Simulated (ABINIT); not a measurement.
CuSn (Sorosite):

```
CELL_PARAMETERS angstrom
4.19000 0.00000 0.00000
-2.09500 3.62865 0.00000
0.00000 0.00000 5.08600
ATOMIC_POSITIONS crystal
Sn 0.66667 0.33333 0.75000
Sn 0.33333 0.66667 0.25000
Cu 0.00000 0.00000 0.50000
Cu 0.00000 0.00000 0.00000
```

- Program: ABINIT 10.8.3 (patched build)
- Task: relaxation of cell and atoms
- Functional: PBEsol
- Potentials or basis: PseudoDojo NC SR PBEsol v0.4.1 standard
- Cutoff: 1252 eV
- k mesh: 4 × 4 × 3
- Occupations: fermi-dirac, width 0.05 eV
- Spin: no spin polarisation

At the start: pressure -4.3 GPa; volume 19.33 Å³/atom.

How do energy, volume and symmetry change on relaxing?

Over 7 steps the energy falls by 17.8 meV/atom and the volume is 18.30 Å³/atom (-5.4 %); space group P6_3/mmc (No. 194, to 0.05 Å).

Step by step:
```csv
step,energy change (eV),largest force (eV/Å),pressure (GPa),volume (Å³)
1,0.0000,0.0000,-4.35,77.33
2,-0.0269,0.0000,-3.48,76.30
3,-0.0658,0.0000,1.49,72.10
4,-0.0701,0.0000,0.01,73.17
5,-0.0705,0.0000,0.09,73.11
6,-0.0713,0.0000,0.13,73.11
7,-0.0713,0.0000,0.04,73.19
```

Final structure:
```yaml
crystal:
  lattice:
    - [4.14204, 0.00000, 0.00000]
    - [-2.07102, 3.58711, 0.00000]
    - [0.00000, 0.00000, 4.92575]
  atoms:
    - { symbol: Sn, position: [0.66667, 0.33333, 0.75000] }
    - { symbol: Sn, position: [0.33333, 0.66667, 0.25000] }
    - { symbol: Cu, position: [0.00000, 0.00000, 0.50000] }
    - { symbol: Cu, position: [0.00000, 0.00000, 0.00000] }
```

Caveat: the k mesh is coarse (spacing up to 0.43 Å⁻¹), so the values aren't converged.

Run time: the PBEsol cell relaxation behind this (4 atoms in its input) took 3.5 min on 4 MPI ranks of Arm Neoverse V2. Launch command: `mpirun --bind-to none -np 4 abinit run.abi > log 2>&1`. The host was shared with other jobs.
